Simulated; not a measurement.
# EuS3 (I4/mmm): equation of state

How stiff is EuS3 in PBE, and what volume does it want? The cell is scaled to several volumes.

Everything below comes from runs of the program. Logs are shortened: lines on timing, memory, paths and dates and some standing lists are left out, and cuts for length are marked.

### 1 The structure

It takes space group I4/mmm (No. 139, tetragonal). Conventional cell: a = 3.916 Å, b = 3.916 Å, c = 10.132 Å, α = 90.00°, β = 90.00°, γ = 90.00°. Eu (site symmetry 4/mmm) is surrounded by 4 S at 2.77 Å. S (site symmetry 4/mmm) is surrounded by 4 Eu at 2.77 Å. S (site symmetry -4m2) has 4 S at 2.77 Å as nearest neighbours.

The cell comes from a database or a generator and needn't be the stable form of this composition.

### 2 Single point, PBE, collinear spin, ferromagnetic start, 18.26 Å³/atom (volume scaled by 0.94)

Input file input.yaml:

```yaml
crystal:
  lattice:
    - [-1.9182558853, 1.9182558853, 4.9626184919]
    - [1.9182558853, -1.9182558853, 4.9626184919]
    - [1.9182558853, 1.9182558853, -4.9626184919]
  atoms:
    - { symbol: Eu, position: [0.0, 0.0, 0.0], spin: 7.0 }
    - { symbol: S, position: [0.5, 0.5, 0.0] }
    - { symbol: S, position: [0.25, 0.75, 0.5] }
    - { symbol: S, position: [0.75, 0.25, 0.5] }
hamiltonian:
  xc: pbe
  pseudopotentials: { kind: paw }
magnetization:
  spin_polarized: true
kpoints:
  mp_grid: { grid: [10, 10, 10] }
scf:
  occupations: { method: fermi_dirac, width: 0.05 }
output:
  forces: true
  stress: true
  eigenvalues: true
  write_density: true
  write_potential: true
  elf: true
  volumetric_format: npy
```

Potentials or basis: built-in PAW.

Launch:

```console
$ dft run input.yaml --threads 2 --pin off --max-ram 5120MiB --backend cpu --events-out ev --progress --plain --runs-dir out
```

Output:

```text
Warning: RAYON_NUM_THREADS=2 ignored (pool sized by the plan → 2); use --threads N
Engine: dft, x86_64-unknown-linux-gnu
Pseudopotentials: kind: paw
Pseudopotential: Eu, paw, valence charge 17, recommended cutoff 420 eV (normal), Eu.paw
Pseudopotential: S, paw, valence charge 6, recommended cutoff 420 eV (normal), S.paw
Functional definition: PBE
  parameter kappa = 0.804
  parameter beta = 0.06672455060314922
  exchange = pbe_x(kappa = kappa, mu = beta*pi^2/3)
  correlation = pbe_c(beta = beta)
Crystal: 4 atoms, lattice volume = 73.044 Å³
Basis set: ecut = 420 eV, 1421 PW (Γ), exchange–correlation on 80×80×80 points (8 copies of the dense FFT grid, shifted against one another)
Bands: 26, of which v1, the nominal top of the filled ones, is band 18 counted from 1 (17 counted from 0)
Symmetry: 16 space group operations
Space group: I4/mmm (ITA 139), of the structure as read, at distance tolerance 4.2e-5 Å
Magnetic group: BNS 139.531 (UNI 1191), of the structure as read, at distance tolerance 4.2e-5 Å
k-points: 102 of 1000
Non-local potential: Eu, projectors of the file, l = 0: 3, l = 1: 2, l = 2: 2, l = 3: 3
Non-local potential: S, projectors of the file, l = 0: 2, l = 1: 2, l = 2: 2
PAW form: soft (Blöchl's): semilocal exchange-correlation on the pseudo side does not see the compensation charge
PAW one-centre angular grid: Eu, 590 points (default); XC on 64 Gauss nodes
PAW one-centre angular grid: S, 110 points (default); XC on 64 Gauss nodes
Initial density: superposition of atomic densities (chi_scale 0.1, normalization cell)
Starting moments: Σ|m| = 7 μB on 1 of 4 sites
Initial wavefunctions: pseudopotential atomic-orbital guess
Functional: x = pbe(κ = 0.804, μ = 0.2195149727645171), c = pbe(β = 0.06672455060314922)
SCF iter   1: F=—  HF=-11475.481113 eV  |F-HF|=—  |Δ(HF+E_count)|=         —  Δρ=2.63e-2 (↑2.42e-2 ↓2.63e-2)  dr2=2.70e0  dr2_m=1.69e-1  M=6.268 μB ∫|m|=6.695 μB  β_m=0.30  ethr=3.10e-3  ⟨swp⟩=6.1  Hψ=24838  notcnv=0
Mixer restart at iter 1: flushing history
preconditioner: auto → Kerker (q_TF=auto, 2.413 Å⁻¹)  [metal: Δε(μ)=0.005 eV  Ē_g=10.830 eV  σ=0.050 eV  W_gap=0.02  n_scr=14 (ndim 8)  ℏωp=25.0 eV  f_vac=0.000  D(μ)=5.04/eV (n_scr^D=52)]
spin=Collinear: Kerker preconditioning applied to the charge; magnetization (m = ρ↑ − ρ↓) channel mixes plain (no charge-response kernel on spin).
SCF iter   2: F=—  HF=-11475.323106 eV  |F-HF|=—  |Δ(HF+E_count)|=   1.58e-1  Δρ=1.79e-2 (↑1.62e-2 ↓1.79e-2)  dr2=1.19e0  dr2_m=8.32e-2  M=6.221 μB ∫|m|=6.723 μB  β_m=0.56  ethr=3.10e-3  ⟨swp⟩=1.6  Hψ=7863  notcnv=0  defer=181
SCF iter   3: F=—  HF=-11475.312088 eV  |F-HF|=—  |Δ(HF+E_count)|=   1.10e-2  Δρ=7.48e-3 (↑7.48e-3 ↓4.18e-3)  dr2=1.15e-1  dr2_m=1.00e-2  M=6.137 μB ∫|m|=6.833 μB  β_m=0.75  ethr=3.10e-3  ⟨swp⟩=2.4  Hψ=8813  notcnv=0  defer=255
SCF iter   4: F=—  HF=-11475.351409 eV  |F-HF|=—  |Δ(HF+E_count)|=         —  Δρ=1.99e-3 (↑1.99e-3 ↓1.75e-3)  dr2=2.19e-2  dr2_m=7.17e-4  M=6.087 μB ∫|m|=6.888 μB  β_m=0.75  ethr=3.29e-4  ⟨swp⟩=3.2  Hψ=12696  notcnv=0  defer=246
Mixer restart at iter 4: flushing history
SCF iter   5: F=—  HF=-11475.344068 eV  |F-HF|=—  |Δ(HF+E_count)|=   7.34e-3  Δρ=3.94e-3 (↑3.94e-3 ↓9.72e-4)  dr2=2.72e-2  dr2_m=2.13e-3  M=6.101 μB ∫|m|=6.920 μB  β_m=0.65  ethr=6.25e-5  ⟨swp⟩=2.9  Hψ=9378  notcnv=0  defer=244
SCF iter   6: F=—  HF=-11475.343676 eV  |F-HF|=—  |Δ(HF+E_count)|=   3.91e-4  Δρ=1.08e-3 (↑1.08e-3 ↓9.04e-4)  dr2=8.85e-3  dr2_m=6.38e-5  M=6.091 μB ∫|m|=6.913 μB  β_m=0.83  ethr=6.25e-5  ⟨swp⟩=2.5  Hψ=8792  notcnv=0  defer=245
SCF iter   7: F=—  HF=-11475.341600 eV  |F-HF|=—  |Δ(HF+E_count)|=   2.08e-3  Δρ=7.24e-4 (↑7.24e-4 ↓2.28e-4)  dr2=3.89e-4  dr2_m=7.59e-5  M=6.086 μB ∫|m|=6.921 μB  β_m=0.91  ethr=2.53e-5  ⟨swp⟩=2.2  Hψ=10912  notcnv=0  defer=246
SCF iter   8: F=—  HF=-11475.342317 eV  |F-HF|=—  |Δ(HF+E_count)|=   7.17e-4  Δρ=2.32e-4 (↑2.32e-4 ↓9.92e-5)  dr2=6.86e-5  dr2_m=7.39e-6  M=6.083 μB ∫|m|=6.915 μB  β_m=0.96  ethr=1.11e-6  ⟨swp⟩=2.0  Hψ=9912  notcnv=0  defer=246
SCF iter   9: F=—  HF=-11475.342622 eV  |F-HF|=—  |Δ(HF+E_count)|=   3.05e-4  Δρ=5.05e-5 (↑5.05e-5 ↓3.00e-5)  dr2=6.20e-6  dr2_m=3.29e-7  M=6.081 μB ∫|m|=6.915 μB  β_m=0.98  ethr=1.96e-7  ⟨swp⟩=2.0  Hψ=8830  notcnv=0  defer=246
SCF iter  10: F=—  HF=-11475.342622 eV  |F-HF|=—  |Δ(HF+E_count)|=   2.95e-7  Δρ=1.72e-5 (↑1.72e-5 ↓1.03e-5)  dr2=4.50e-7  dr2_m=3.97e-8  M=6.081 μB ∫|m|=6.915 μB  β_m=0.99  ethr=1.77e-8  ⟨swp⟩=2.2  Hψ=8600  notcnv=0  defer=246
SCF iter  11: F=—  HF=-11475.342623 eV  |F-HF|=—  |Δ(HF+E_count)|=   5.80e-7  Δρ=5.99e-6 (↑5.99e-6 ↓4.96e-6)  dr2=1.26e-7  dr2_m=2.89e-9  M=6.081 μB ∫|m|=6.915 μB  β_m=0.99  ethr=1.28e-9  ⟨swp⟩=2.0  Hψ=8865  notcnv=0  defer=246
SCF iter  12: F=—  HF=-11475.342623 eV  |F-HF|=—  |Δ(HF+E_count)|=   1.89e-8  Δρ=1.03e-6 (↑1.03e-6 ↓1.02e-6)  dr2=2.91e-9  dr2_m=4.14e-11  M=6.081 μB ∫|m|=6.915 μB  β_m=1.00  ethr=3.60e-10  ⟨swp⟩=2.1  Hψ=8051  notcnv=0  defer=246
SCF iter  13: F=-11475.342623 eV  HF=-11475.342623 eV  |F-HF|=6.94e-9  |Δ(HF+E_count)|=   6.73e-9  Δρ=1.44e-6 (↑1.44e-6 ↓8.92e-7)  dr2=7.92e-9  dr2_m=1.27e-10  M=6.081 μB ∫|m|=6.915 μB  ethr=8.33e-12  ⟨swp⟩=10.1  Hψ=33675  notcnv=0
SCF 1 converged in 13 iterations: F = -11475.342623 eV  dr2 = 7.92e-9
SCF converged after 13 iterations
Magnetization: 6.0811 μB (20.5406 up, 14.4594 down)
Absolute magnetization: 6.9140 μB (∫|ρ↑−ρ↓|, with the PAW one-centre terms)
Spin contamination: 0.3557 ħ² per cell (⟨S²⟩ above its minimum at these occupations)
Per-site moments (μB) at R_I (Å): [(6.34651871697957, 1.1190396892509733), (-0.20453574285709825, 1.1190396892509733), (-0.0855389172698684, 1.119039689250973), (-0.08553891726986851, 1.119039689250973)]
Free energy (F): -11475.342623 eV
Harris-Foulkes:  -11475.342623 eV  (|F-HF|=6.94e-9)
Internal energy: -11475.315538 eV  (E = F + TS)
E sigma→0 (E₀):  -11475.329080 eV
Entropy (-TS):   -0.027084 eV (-6.771 meV/atom)
Fermi energy:    11.046385 eV
--- Per-component energies (eV) ---
  E_band       = 73.806519
  E_kinetic    = 682.273331
  E_local      = -2133.163022  (includes V_loc(G=0)·N_el)
  E_nonlocal   = 538.701220
  E_hartree    = 840.150812
  E_xc         = -474.985622
  E_vxc        = -473.664042  (∫ρ·V_xc dr)
  E_paw        = -8176.954055  (= ΣΔE_a)
  E_vpaw       = -220.643232  (= ΣTr[D̂ρ^β])
  E_aug_tail   = 0.000005  (compensation charges beyond the density's cutoff)
  E_ewald      = -2751.338207
  E_smearing   = -0.027084  (= −TS)
  E_closure    = 0.000000  (closes the sum)
  Σ components = -11475.342623   (vs F -11475.342623, Δ=0.00e0)
--- Forces (eV/Å), atoms counted from 1 ---
  atom   1  Eu    -0.00000000     0.00000000     0.00000000
  atom   2  S      0.00000000     0.00000000     0.00000000
  atom   3  S     -0.00000000     0.00000000     0.00000000
  atom   4  S     -0.00000000    -0.00000000     0.00000000
  max |Σ_I F_I| component: 2.43e-17 eV/Å
--- Stress (GPa, compression-positive) ---
        6.255365       0.000000       0.000000
        0.000000       6.255365      -0.000000
        0.000000       0.000000       4.789776
  P = ⅓ Tr σ = 5.7668 GPa (57.668 kbar)
--- Band table (eV; the first three rows and the last of 204) ---
  k-point 0 ↑: bands = ["-29.9121", "-8.6386", "-8.5297", "-8.5297", "-3.9916", "-0.8828", "0.8951", "5.7958", "6.5421", "6.5421", "8.7843", "8.9520", "8.9520", "10.3686", "10.4879", "10.5439", "10.5439", "10.5533", "11.2513", "11.2513", "11.7030", "12.9030", "12.9030", "14.2298", "14.3142", "15.1729"]
  k-point 1 ↑: bands = ["-29.9090", "-8.6303", "-8.5950", "-8.5600", "-3.7984", "-0.7478", "0.5443", "5.6478", "6.5680", "7.1939", "8.2077", "8.3416", "9.5240", "10.4060", "10.4821", "10.5183", "10.5280", "10.5597", "10.8900", "11.4041", "11.7325", "11.7584", "12.9890", "14.2809", "14.8270", "15.8964"]
  k-point 2 ↑: bands = ["-29.9008", "-8.7269", "-8.6388", "-8.6093", "-3.2762", "-0.5310", "-0.1666", "5.3204", "6.6768", "7.3950", "7.7359", "8.7789", "9.4788", "9.9002", "10.4462", "10.4657", "10.4910", "10.5843", "10.6301", "10.6582", "11.6880", "11.7056", "13.2211", "14.7998", "15.3121", "15.3887"]
  k-point 101 ↓: bands = ["-27.0427", "-6.8473", "-6.4254", "-6.4254", "-3.1790", "-1.7974", "0.7234", "6.6050", "6.6050", "7.1333", "9.2701", "9.7178", "9.7178", "9.9892", "12.2170", "12.5070", "12.5070", "14.4693", "14.5661", "14.5661", "15.0786", "15.1550", "15.1682", "15.1915", "15.1915", "15.3111"]
```

It took 47 s on 2 threads of Intel Xeon at 2.50GHz (Skylake/Cascade Lake), shared host; peak memory 0.66 GiB.

What came out:

```
Free energy            : -11475.3426 eV
Pressure               : 5.8 GPa
Band gap on the k mesh : none (metal or under the smearing width)
Net moment             : 6.08 μB per cell
Absolute moment        : 6.91 μB per cell
Site moments           : Eu +6.35; S -0.20, -0.09 μB
```

Caveat: spin-orbit coupling is left out, which moves the levels of the heavy elements; a cell with one magnetic atom can't hold antiferromagnetic order, which such compounds often take; without U or exact exchange the f levels are misplaced, which can close gaps and shift moments and volumes.

### 3 Single point, PBE, collinear spin, ferromagnetic start, 18.65 Å³/atom (volume scaled by 0.96)

Changes to input.yaml since step 2:

```diff
@@ -2,5 +2,5 @@
   lattice:
-    - [-1.9182558853, 1.9182558853, 4.9626184919]
-    - [1.9182558853, -1.9182558853, 4.9626184919]
-    - [1.9182558853, 1.9182558853, -4.9626184919]
+    - [-1.9317651746, 1.9317651746, 4.9975676609]
+    - [1.9317651746, -1.9317651746, 4.9975676609]
+    - [1.9317651746, 1.9317651746, -4.9975676609]
   atoms:
@@ -23,5 +23 @@
   eigenvalues: true
-  write_density: true
-  write_potential: true
-  elf: true
-  volumetric_format: npy
```

Potentials or basis: built-in PAW.

Launch:

```console
$ dft run input.yaml --threads 2 --pin off --max-ram 5120MiB --backend cpu --events-out ev --progress --plain --runs-dir out
```

Wall time 38 s (2 threads of Intel Xeon at 2.50GHz (Skylake/Cascade Lake), shared host); peak memory 0.63 GiB.

It converged, with:

* Free energy: -11475.3893 eV
* Pressure: 3.9 GPa
* Band gap on the k mesh: none (metal or under the smearing width)
* Net moment: 6.09 μB per cell
* Absolute moment: 6.93 μB per cell
* Site moments: Eu +6.36; S -0.21, -0.09 μB

Caveat: spin-orbit coupling is left out, which moves the levels of the heavy elements; a cell with one magnetic atom can't hold antiferromagnetic order, which such compounds often take; without U or exact exchange the f levels are misplaced, which can close gaps and shift moments and volumes.

[end of part 1 of 2]
